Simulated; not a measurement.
**BeNa− (triplet): one geometry, many settings at distance Be1–Na2 = 2.285 Å**

What do other methods and options give for BeNa− (triplet) at this geometry, and how long do they take?

Method: the settings change from run to run; program: unnamed code, Gaussian basis.

46 further runs of the same task are left out: 22 for a known fault of the program, 18 that didn't finish, 6 set aside as unsound or not needed.

## (1) What is computed

The geometry derives from a PBE0/def2-TZVPD stationary point (not a proven minimum). One bond is set to the value named and the two fragments are kept rigid.

2 atoms, charge -1, spin multiplicity 3.

Atoms are counted from 1 here; the program's logs count them from 0.

Bond lengths: Be1–Na2 2.285 Å.

## (2) NEVPT4(SD)(4,6)/def2-SVPD

Contents of in.yaml:

```yaml
crystal:
  periodic: [false, false, false]
  atoms:
    - {symbol: Be, position_ang: [0.000000, 0.000000, 0.000000]}
    - {symbol: Na, position_ang: [0.000000, 0.000000, 2.285000]}
basis:
  gaussian: {orbitals: def2-SVPD}
total_charge: -1
magnetization: {spin_polarized: false, initial_magnetization: 2}
correlation: {method: fic_nevpt4_sd, electrons: outside_noble_gas, active_space: {window: {electrons: 4, orbitals: 6}}}
```

Launch:

```sh
$ dft run in.yaml --threads 1 --pin off --events-out ev --progress --plain --max-ram 2393MiB
```

Standard output:

```text
Functional definition: HF
  name "HF"
  cite "Fock, Z. Phys. 61, 126 (1930) doi:10.1007/BF01340294"
  parent pbe
  exchange = exact_x
  correlation = 0
313 factors; integrals over basis functions are off by at most 2.0e-4 eV
mean field evaluation 1: about -4796.0390 eV, gradient 6.5e0 eV
mean field evaluation 2: about -4796.0540 eV, gradient 6.6e0 eV
mean field evaluation 4: about -4797.7200 eV, gradient 1.3e0 eV
mean field evaluation 8: about -4797.9143 eV, gradient 4.6e-1 eV
mean field evaluation 16: about -4797.9385 eV, gradient 2.6e-6 eV
mean field evaluation 32: about -4796.7269 eV, gradient 4.6e0 eV
mean field evaluation 64: about -4797.0952 eV, gradient 9.4e-7 eV
mean field evaluation 96: about -4797.1445 eV, gradient 3.7e-1 eV
mean field evaluation 128: about -4797.9372 eV, gradient 3.0e-1 eV
mean field evaluation 160: about -4797.0944 eV, gradient 3.4e-2 eV
mean field evaluation 192: about -4797.7736 eV, gradient 1.2e-2 eV
mean field evaluation 224: about -4797.9385 eV, gradient 1.8e-6 eV
mean field -4797.93854674 eV, -176.3209894331 hartree, gradient 1.8e-6 eV, S^2 2.000000; 19 other end points of the search recorded, 0 dependent functions left out
reference -4797.93854674 eV, -176.3209894331 hartree; 9, 7 occupied and 21, 23 virtual orbitals, 313 factors
state -4798.86228260 eV, -176.3549360999 hartree
state -4798.86228260 eV, -176.3549360999 hartree; corrected -4799.31660510 eV, -176.3716321438 hartree
Total energy: -4799.31660510 eV, -176.3716321438 hartree
```

It took 1.8 s on 1 thread of Arm Neoverse V1, shared host.

From the report: 60 determinants; active occupations 1.84, 1.00, 0.99, 0.07, 0.07, 0.03.

## (3) HF/cc-pVDZ

Contents of in.yaml:

```yaml
crystal:
  periodic: [false, false, false]
  atoms:
    - {symbol: Be, position_ang: [0.000000, 0.000000, 0.000000]}
    - {symbol: Na, position_ang: [0.000000, 0.000000, 2.285000]}
basis:
  gaussian: {orbitals: cc-pVDZ}
total_charge: -1
magnetization: {spin_polarized: true, initial_magnetization: 2}
hamiltonian: {xc: hf}
output: {orbitals: {seedname: orbitals}}
```

Launched as before.

Standard output:

```text
Functional definition: HF
  name "HF"
  cite "Fock, Z. Phys. 61, 126 (1930) doi:10.1007/BF01340294"
  parent pbe
  exchange = exact_x
  correlation = 0
297 factors; integrals over basis functions are off by at most 6.5e-4 eV
mean field evaluation 1: about -4798.2212 eV, gradient 6.4e0 eV
mean field evaluation 2: about -4798.2429 eV, gradient 6.4e0 eV
mean field evaluation 4: about -4799.8615 eV, gradient 1.4e0 eV
mean field evaluation 8: about -4800.0710 eV, gradient 4.0e-1 eV
mean field evaluation 16: about -4800.1081 eV, gradient 2.7e-5 eV
mean field evaluation 32: about -4800.1013 eV, gradient 9.8e-2 eV
mean field evaluation 64: about -4800.0468 eV, gradient 4.4e-1 eV
mean field evaluation 96: about -4799.8759 eV, gradient 7.2e-1 eV
mean field evaluation 128: about -4799.6103 eV, gradient 2.5e0 eV
mean field evaluation 160: about -4800.1027 eV, gradient 2.0e-1 eV
mean field evaluation 192: about -4799.8243 eV, gradient 2.4e-1 eV
mean field evaluation 224: about -4799.2436 eV, gradient 3.2e-3 eV
mean field evaluation 256: about -4800.1081 eV, gradient 1.9e-4 eV
mean field evaluation 288: about -4795.3589 eV, gradient 7.1e0 eV
mean field -4800.10811522 eV, -176.4007196041 hartree, gradient 6.2e-6 eV, S^2 2.152961; 9 other end points of the search recorded, 0 dependent functions left out
reference -4800.10811522 eV, -176.4007196041 hartree; 9, 7 occupied and 23, 25 virtual orbitals, 297 factors
Total energy: -4800.10811522 eV, -176.4007196041 hartree
```

Run time: 0.72 s. Hardware: 1 thread of Arm Neoverse V1, shared host.

From the report: ⟨S²⟩ of the determinant 2.153 (pure triplet: 2.00).

## (4) MRCISD+Q(14,8)/6-31G

Contents of in.yaml:

```yaml
crystal:
  periodic: [false, false, false]
  atoms:
    - {symbol: Be, position_ang: [0.000000, 0.000000, 0.000000]}
    - {symbol: Na, position_ang: [0.000000, 0.000000, 2.285000]}
basis:
  gaussian: {orbitals: 6-31G}
total_charge: -1
magnetization: {spin_polarized: false, initial_magnetization: 2}
correlation: {method: fic_mrcisd_q, electrons: all, active_space: {window: {electrons: 14, orbitals: 8}}}
```

The command is unchanged.

Standard output:

```text
Functional definition: HF
  name "HF"
  cite "Fock, Z. Phys. 61, 126 (1930) doi:10.1007/BF01340294"
  parent pbe
  exchange = exact_x
  correlation = 0
257 factors; integrals over basis functions are off by at most 2.4e-4 eV
mean field evaluation 1: about -4798.1333 eV, gradient 6.0e0 eV
mean field evaluation 2: about -4798.1470 eV, gradient 6.0e0 eV
mean field evaluation 4: about -4799.3272 eV, gradient 9.1e-1 eV
mean field evaluation 8: about -4799.4378 eV, gradient 3.0e-1 eV
mean field evaluation 16: about -4799.4198 eV, gradient 6.8e-1 eV
mean field evaluation 32: about -4799.0637 eV, gradient 1.1e-5 eV
mean field evaluation 64: about -4799.4456 eV, gradient 1.3e-1 eV
mean field evaluation 96: about -4799.4398 eV, gradient 5.8e-1 eV
mean field evaluation 128: about -4799.4459 eV, gradient 4.3e-2 eV
mean field -4799.44600305 eV, -176.3763874308 hartree, gradient 2.4e-6 eV, S^2 2.000000; 17 other end points of the search recorded, 0 dependent functions left out
reference -4799.44600305 eV, -176.3763874308 hartree; 9, 7 occupied and 13, 15 virtual orbitals, 257 factors
state -4799.44608652 eV, -176.3763904981 hartree
contracted CI cycle   1: correlation 0.00000000 eV, 0.0000000000 hartree, residual 5.30e0 eV
contracted CI cycle   2: correlation -1.16285524 eV, -0.0427341420 hartree, residual 3.28e0 eV
contracted CI cycle   3: correlation -1.31358957 eV, -0.0482735262 hartree, residual 1.86e0 eV
contracted CI cycle   4: correlation -1.33408712 eV, -0.0490267973 hartree, residual 6.37e-1 eV
contracted CI cycle   5: correlation -1.33693118 eV, -0.0491313147 hartree, residual 2.80e-1 eV
contracted CI cycle   6: correlation -1.33755822 eV, -0.0491543578 hartree, residual 1.42e-1 eV
contracted CI cycle   7: correlation -1.33769973 eV, -0.0491595583 hartree, residual 7.84e-2 eV
contracted CI cycle   8: correlation -1.33772710 eV, -0.0491605642 hartree, residual 3.50e-2 eV
contracted CI cycle   9: correlation -1.33773159 eV, -0.0491607291 hartree, residual 1.42e-2 eV
contracted CI cycle  10: correlation -1.33773216 eV, -0.0491607502 hartree, residual 4.42e-3 eV
contracted CI cycle  11: correlation -1.33773223 eV, -0.0491607527 hartree, residual 1.37e-3 eV
state -4799.44608652 eV, -176.3763904981 hartree; corrected -4800.95367098 eV, -176.4317932051 hartree
WARN: 6 active orbitals are nearly empty or full. The corrections depend on them more than the energy does, and are more stable in an active space without them
Total energy: -4800.95367098 eV, -176.4317932051 hartree
```

Run time: 2 s. Hardware: 1 thread of Arm Neoverse V1, shared host.

From the report: 20 determinants; active occupations 2.00, 2.00, 2.00, 2.00, 2.00, 2.00, 1.00, 1.00. The report marks this result as in doubt.

## (5) CISDTQ/def2-SVP

Contents of in.yaml:

```yaml
crystal:
  periodic: [false, false, false]
  atoms:
    - {symbol: Be, position_ang: [0.000000, 0.000000, 0.000000]}
    - {symbol: Na, position_ang: [0.000000, 0.000000, 2.285000]}
basis:
  gaussian: {orbitals: def2-SVP}
total_charge: -1
magnetization: {spin_polarized: false, initial_magnetization: 2}
correlation: {active_space: {ras: {orbitals: [1, 2, 15], electrons: 4, max_holes: 4, max_particles: 4}, fixed_orbitals: true}}
scf: {lower_state_search: off}
```

Same command.

Standard output:

```text
Functional definition: HF
  name "HF"
  cite "Fock, Z. Phys. 61, 126 (1930) doi:10.1007/BF01340294"
  parent pbe
  exchange = exact_x
  correlation = 0
these checks for a lower state are left out or cut short: stability, starts, cluster_reference, orbital_swaps, neighbouring_geometries, increment
263 factors; integrals over basis functions are off by at most 2.3e-4 eV
mean field evaluation 1: about -4796.7540 eV, gradient 4.8e0 eV
mean field evaluation 2: about -4796.7929 eV, gradient 4.9e0 eV
mean field evaluation 4: about -4797.5912 eV, gradient 1.0e0 eV
mean field evaluation 8: about -4797.7041 eV, gradient 2.4e-1 eV
mean field evaluation 16: about -4797.7058 eV, gradient 2.5e-6 eV
mean field -4797.70580724 eV, -176.3124364142 hartree, gradient 2.3e-6 eV, S^2 2.000000; 0 other end points of the search recorded, 0 dependent functions left out
reference -4797.70580724 eV, -176.3124364142 hartree; 9, 7 occupied and 15, 17 virtual orbitals, 263 factors
state -4799.05823671 eV, -176.3621372806 hartree
Total energy: -4799.05823671 eV, -176.3621372806 hartree
Checks for a lower state left out: stability, starts, cluster_reference, orbital_swaps, neighbouring_geometries, increment
```

It took 0.6 s on 1 thread of Arm Neoverse V1, shared host.

From the report: 5,840 determinants.

## (6) NEVPT4(SD)(2,5)/6-31G*

Contents of in.yaml:

```yaml
crystal:
  periodic: [false, false, false]
  atoms:
    - {symbol: Be, position_ang: [0.000000, 0.000000, 0.000000]}
    - {symbol: Na, position_ang: [0.000000, 0.000000, 2.285000]}
basis:
  gaussian: {orbitals: "6-31G*"}
total_charge: -1
magnetization: {spin_polarized: false, initial_magnetization: 2}
correlation: {method: fic_nevpt4_sd, electrons: outside_noble_gas, active_space: {window: {electrons: 2, orbitals: 5}}}
```

Launched as before.

Standard output:

```text
Functional definition: HF
  name "HF"
  cite "Fock, Z. Phys. 61, 126 (1930) doi:10.1007/BF01340294"
  parent pbe
  exchange = exact_x
  correlation = 0
298 factors; integrals over basis functions are off by at most 6.2e-4 eV
mean field evaluation 1: about -4798.1699 eV, gradient 6.3e0 eV
mean field evaluation 2: about -4798.1605 eV, gradient 6.3e0 eV
mean field evaluation 4: about -4799.3821 eV, gradient 1.0e0 eV
mean field evaluation 8: about -4799.4788 eV, gradient 3.5e-1 eV
mean field evaluation 16: about -4799.4903 eV, gradient 1.4e-6 eV
mean field evaluation 32: about -4799.4903 eV, gradient 4.6e-3 eV
mean field evaluation 64: about -4799.4841 eV, gradient 3.5e-1 eV
mean field evaluation 96: about -4799.4952 eV, gradient 3.1e-1 eV
mean field -4799.49033153 eV, -176.3780164725 hartree, gradient 1.4e-6 eV, S^2 2.000000; 14 other end points of the search recorded, 0 dependent functions left out
reference -4799.49033153 eV, -176.3780164725 hartree; 9, 7 occupied and 25, 27 virtual orbitals, 298 factors
state -4799.60333481 eV, -176.3821692664 hartree
state -4799.60333481 eV, -176.3821692664 hartree; corrected -4800.98662213 eV, -176.4330041376 hartree
WARN: 1 active orbitals are nearly empty or full. The corrections depend on them more than the energy does, and are more stable in an active space without them
Total energy: -4800.98662213 eV, -176.4330041376 hartree
```

Run time: 1.3 s. Hardware: 1 thread of Arm Neoverse V1, shared host.

From the report: 8 determinants; active occupations 0.97, 0.97, 0.03, 0.03, 0.00. The report marks this result as in doubt.

## (7) CCSD(T) on UHF/6-31++G**

Contents of in.yaml:

```yaml
crystal:
  periodic: [false, false, false]
  atoms:
    - {symbol: Be, position_ang: [0.000000, 0.000000, 0.000000]}
    - {symbol: Na, position_ang: [0.000000, 0.000000, 2.285000]}
basis:
  gaussian: {orbitals: "6-31++G**", point_charges: [{charge: -0.50, position_ang: [3.913, 0.609, -0.107]}]}
total_charge: -1
magnetization: {spin_polarized: true, initial_magnetization: 2}
correlation: {method: ccsd_t, electrons: valence}
scf: {lower_state_search: off}
```

The command is unchanged.

Standard output:

```text
Functional definition: HF
  name "HF"
  cite "Fock, Z. Phys. 61, 126 (1930) doi:10.1007/BF01340294"
  parent pbe
  exchange = exact_x
  correlation = 0
these checks for a lower state are left out or cut short: stability, starts, cluster_reference, orbital_swaps, neighbouring_geometries, increment
349 factors; integrals over basis functions are off by at most 6.2e-4 eV
mean field evaluation 1: about -4796.0752 eV, gradient 7.6e0 eV
mean field evaluation 2: about -4796.0940 eV, gradient 7.6e0 eV
mean field evaluation 4: about -4798.3550 eV, gradient 1.5e0 eV
mean field evaluation 8: about -4798.5780 eV, gradient 3.0e-1 eV
mean field evaluation 16: about -4798.6178 eV, gradient 6.8e-2 eV
mean field evaluation 32: about -4798.7464 eV, gradient 9.3e-1 eV
mean field -4798.77135466 eV, -176.3515945597 hartree, gradient 2.7e-6 eV, S^2 2.115215; 0 other end points of the search recorded, 0 dependent functions left out
1 core orbitals not correlated: weight in the atoms' cores, before any rotation towards them, 1.000 or more for the frozen orbitals, at most 0.000 for the correlated occupied ones
reference -4798.77135466 eV, -176.3515945597 hartree; 8, 6 occupied and 33, 35 virtual orbitals, 349 factors
second order -0.98778270 eV of doubles, -0.00000000 eV of singles
cycle   1  -1.24161042 eV  change   -2.5e-1 eV  update   8.0e-2
cycle   2  -1.45908353 eV  change   -2.2e-1 eV  update   5.1e-2
cycle   3  -1.51179529 eV  change   -5.3e-2 eV  update   2.8e-2
cycle   4  -1.53843135 eV  change   -2.7e-2 eV  update   1.6e-2
cycle   5  -1.54654319 eV  change   -8.1e-3 eV  update   1.0e-2
cycle   6  -1.54493902 eV  change    1.6e-3 eV  update   7.0e-3
cycle   7  -1.55094745 eV  change   -6.0e-3 eV  update   5.6e-3
cycle   8  -1.55127751 eV  change   -3.3e-4 eV  update   4.6e-3
cycle   9  -1.55006932 eV  change    1.2e-3 eV  update   3.8e-3
cycle  10  -1.55248560 eV  change   -2.4e-3 eV  update   3.1e-3
cycle  11  -1.55252692 eV  change   -4.1e-5 eV  update   2.6e-3
cycle  12  -1.55302413 eV  change   -5.0e-4 eV  update   2.2e-3
cycle  13  -1.55241716 eV  change    6.1e-4 eV  update   1.7e-3
cycle  14  -1.55325850 eV  change   -8.4e-4 eV  update   1.3e-3
cycle  15  -1.55379073 eV  change   -5.3e-4 eV  update   9.4e-4
cycle  16  -1.55414189 eV  change   -3.5e-4 eV  update   7.2e-4
cycle  17  -1.55415069 eV  change   -8.8e-6 eV  update   5.2e-4
cycle  18  -1.55404040 eV  change    1.1e-4 eV  update   3.9e-4
cycle  19  -1.55399764 eV  change    4.3e-5 eV  update   2.8e-4
cycle  20  -1.55401635 eV  change   -1.9e-5 eV  update   2.0e-4
cycle  21  -1.55401274 eV  change    3.6e-6 eV  update   1.4e-4
cycle  22  -1.55398362 eV  change    2.9e-5 eV  update   1.0e-4
cycle  23  -1.55395536 eV  change    2.8e-5 eV  update   8.0e-5
cycle  24  -1.55393636 eV  change    1.9e-5 eV  update   6.5e-5
cycle  25  -1.55392961 eV  change    6.8e-6 eV  update   5.4e-5
cycle  26  -1.55391204 eV  change    1.8e-5 eV  update   4.5e-5
cycle  27  -1.55389489 eV  change    1.7e-5 eV  update   2.8e-5
cycle  28  -1.55388610 eV  change    8.8e-6 eV  update   1.5e-5
perturbative correction -0.05110832 eV, -0.0018781963 hartree
Total energy: -4800.37634909 eV, -176.4105770170 hartree
Checks for a lower state left out: stability, starts, cluster_reference, orbital_swaps, neighbouring_geometries, increment
```

Wall time 2.3 s (1 thread of Arm Neoverse V1, shared host).

From the report: ⟨S²⟩ of the determinant 2.115 (pure triplet: 2.00); correlation -1.6050 eV; T1 0.064; largest double amplitude 0.07.

## (8) CASCI(2,3)/pcseg-2

Contents of in.yaml:

```yaml
crystal:
  periodic: [false, false, false]
  atoms:
    - {symbol: Be, position_ang: [0.000000, 0.000000, 0.000000]}
    - {symbol: Na, position_ang: [0.000000, 0.000000, 2.285000]}
basis:
  gaussian: {orbitals: pcseg-2}
total_charge: -1
magnetization: {spin_polarized: false, initial_magnetization: 2}
correlation: {active_space: {window: {electrons: 2, orbitals: 3}, fixed_orbitals: true}}
output: {forces: true}
```

Launched as before.

Standard output:

```text
Functional definition: HF
  name "HF"
  cite "Fock, Z. Phys. 61, 126 (1930) doi:10.1007/BF01340294"
  parent pbe
  exchange = exact_x
  correlation = 0
318 factors; integrals over basis functions are off by at most 1.0e-3 eV
mean field evaluation 1: about -4798.4737 eV, gradient 6.1e0 eV
mean field evaluation 2: about -4798.4857 eV, gradient 6.1e0 eV
mean field evaluation 4: about -4799.5773 eV, gradient 1.1e0 eV
mean field evaluation 8: about -4799.7195 eV, gradient 2.1e-1 eV
mean field evaluation 16: about -4799.2031 eV, gradient 3.9e0 eV
mean field evaluation 32: about -4799.5094 eV, gradient 2.1e-6 eV
mean field evaluation 64: about -4799.7206 eV, gradient 4.7e-2 eV
mean field evaluation 96: about -4799.7192 eV, gradient 2.2e-1 eV
mean field -4799.72068003 eV, -176.3864816235 hartree, gradient 2.3e-6 eV, S^2 2.000000; 12 other end points of the search recorded, 0 dependent functions left out
reference -4799.72068003 eV, -176.3864816235 hartree; 9, 7 occupied and 25, 27 virtual orbitals, 318 factors
state -4799.72068003 eV, -176.3864816235 hartree
the calculation of the forces begins
Total energy: -4799.72068003 eV, -176.3864816235 hartree
Atom 0 at     0.000000     0.000000     0.000000 Å, force     0.000000    -0.000000    -1.787773 eV/Å
Atom 1 at     0.000000     0.000000     2.285000 Å, force     0.000000     0.000000     1.787773 eV/Å
Dipole moment:     0.000000    -0.000000    -0.088893 e Å
```

Run time: 0.45 s. Hardware: 1 thread of Arm Neoverse V1, shared host.

From the report: 2 determinants; active occupations 1.00, 1.00, 0.00. With so small a space the active step adds no correlation: the energy is the mean field's.

## (9) CCSD/def2-TZVP

Contents of in.yaml:

```yaml
crystal:
  periodic: [false, false, false]
  atoms:
    - {symbol: Be, position_ang: [0.000000, 0.000000, 0.000000]}
    - {symbol: Na, position_ang: [0.000000, 0.000000, 2.285000]}
basis:
  gaussian: {orbitals: def2-TZVP, fitting: {mean_field: def2-universal-jkfit}}
total_charge: -1
magnetization: {spin_polarized: false, initial_magnetization: 2}
hamiltonian: {xc: {name: r2SCAN}, pseudopotentials: {relativity: none}}
correlation: {method: ccsd, electrons: outside_noble_gas}
```

Same command.

Standard output:

```text
Functional definition: r2SCAN
  name "r2SCAN"
  cite "Furness, Kaplan, Ning, Perdew & Sun, J. Phys. Chem. Lett. 11, 8208 (2020) doi:10.1021/acs.jpclett.0c02405"
  cite "Furness, Kaplan, Ning, Perdew & Sun, J. Phys. Chem. Lett. 11, 9248 (2020) doi:10.1021/acs.jpclett.0c03077"
  parent r2scan
  parameter k0 = 0.174
  parameter k1 = 0.065
  parameter a1 = 4.9479
  exchange = r2scan_x(k0 = k0, k1 = k1, a1 = a1)
  correlation = r2scan_c
163 factors; integrals over basis functions are off by at most 3.3e0 eV
mean field evaluation 1: about -4811.6241 eV, gradient 1.1e1 eV
mean field evaluation 2: about -4811.6236 eV, gradient 1.1e1 eV
mean field evaluation 4: about -4813.0495 eV, gradient 6.1e0 eV
mean field evaluation 8: about -4813.7065 eV, gradient 6.8e-1 eV
mean field evaluation 16: about -4813.7139 eV, gradient 1.6e-5 eV
mean field evaluation 32: about -4812.7383 eV, gradient 4.5e0 eV
mean field evaluation 64: about -4813.7139 eV, gradient 8.0e-4 eV
mean field evaluation 96: about -4813.4821 eV, gradient 1.5e0 eV
mean field evaluation 128: about -4813.7093 eV, gradient 3.0e-1 eV
mean field evaluation 160: about -4812.2295 eV, gradient 2.3e0 eV
mean field -4813.71391946 eV, -176.9007236876 hartree, gradient 2.7e-6 eV, S^2 2.000000; 14 other end points of the search recorded, 0 dependent functions left out
mean field evaluation 192: about -4799.8585 eV, gradient 2.4e0 eV
mean field evaluation 224: about -4800.0761 eV, gradient 1.2e-4 eV
mean field evaluation 256: about -4800.0766 eV, gradient 2.9e-2 eV
6 core orbitals not correlated: weight in the atoms' cores, before any rotation towards them, 1.000 or more for the frozen orbitals, at most 0.000 for the correlated occupied ones
reference -4799.67747616 eV, -176.3848939106 hartree; 3, 1 occupied and 42, 44 virtual orbitals, 163 factors
second order -1.21883692 eV of doubles, -0.12450038 eV of singles
cycle   1  -1.64395211 eV  change   -3.0e-1 eV  update   8.0e-2
cycle   2  -1.81717505 eV  change   -1.7e-1 eV  update   3.8e-2
cycle   3  -1.83995870 eV  change   -2.3e-2 eV  update   1.4e-2
cycle   4  -1.84931605 eV  change   -9.4e-3 eV  update   8.1e-3
cycle   5  -1.85149236 eV  change   -2.2e-3 eV  update   4.8e-3
cycle   6  -1.85173035 eV  change   -2.4e-4 eV  update   2.4e-3
cycle   7  -1.85264179 eV  change   -9.1e-4 eV  update   1.0e-3
cycle   8  -1.85257717 eV  change    6.5e-5 eV  update   3.8e-4
cycle   9  -1.85249364 eV  change    8.4e-5 eV  update   1.4e-4
cycle  10  -1.85253420 eV  change   -4.1e-5 eV  update   5.9e-5
cycle  11  -1.85253358 eV  change    6.3e-7 eV  update   2.9e-5
cycle  12  -1.85252081 eV  change    1.3e-5 eV  update   1.4e-5
cycle  13  -1.85252058 eV  change    2.3e-7 eV  update   6.4e-6
cycle  14  -1.85252393 eV  change   -3.4e-6 eV  update   3.6e-6
Total energy: -4801.53000009 eV, -176.4529729095 hartree
```

It took 23 s on 1 thread of Arm Neoverse V1, shared host.

From the report: correlation -1.8525 eV; T1 0.065; largest double amplitude 0.10. The orbitals are Kohn-Sham ones, so correlation energy and T1 don't compare with those on Hartree-Fock orbitals.

## (10) All runs side by side

 † marks a result that the program doubts.

| level | correlated | functions | energy (eV) | time |
| --- | --- | --- | --- | --- |
| NEVPT4(SD)(4,6)/def2-SVPD | outside noble gas | 30 | -4799.3166 | 1.8 s |
| HF/cc-pVDZ |  | 32 | -4800.1081 | 0.72 s |
| MRCISD+Q(14,8)/6-31G † | all | 22 | -4800.9537 | 2 s |
| CISDTQ/def2-SVP | outside noble gas | 24 | -4799.0582 | 0.6 s |
| NEVPT4(SD)(2,5)/6-31G* † | outside noble gas | 34 | -4800.9866 | 1.3 s |
| CCSD(T) on UHF/6-31++G** (beside a point charge) | valence | 42 | -4800.3763 | 2.3 s |
| CASCI(2,3)/pcseg-2 |  | 34 | -4799.7207 | 0.45 s |
| CCSD/def2-TZVP (on r2SCAN orbitals) | outside noble gas | 51 | -4801.5300 | 23 s |

## (11) What came out

| quantity | value |
| --- | --- |
| runs | 8 |
| quickest | CASCI(2,3)/pcseg-2, 0.45 s |
| slowest | CCSD/def2-TZVP (on r2SCAN orbitals), 23 s |

In words: Total energies in different bases, with other cores or another treatment of relativity can't be set against each other. CCSD/def2-TZVP (on r2SCAN orbitals) took 50 times as long as CASCI(2,3)/pcseg-2; the jobs differ in more than the method.
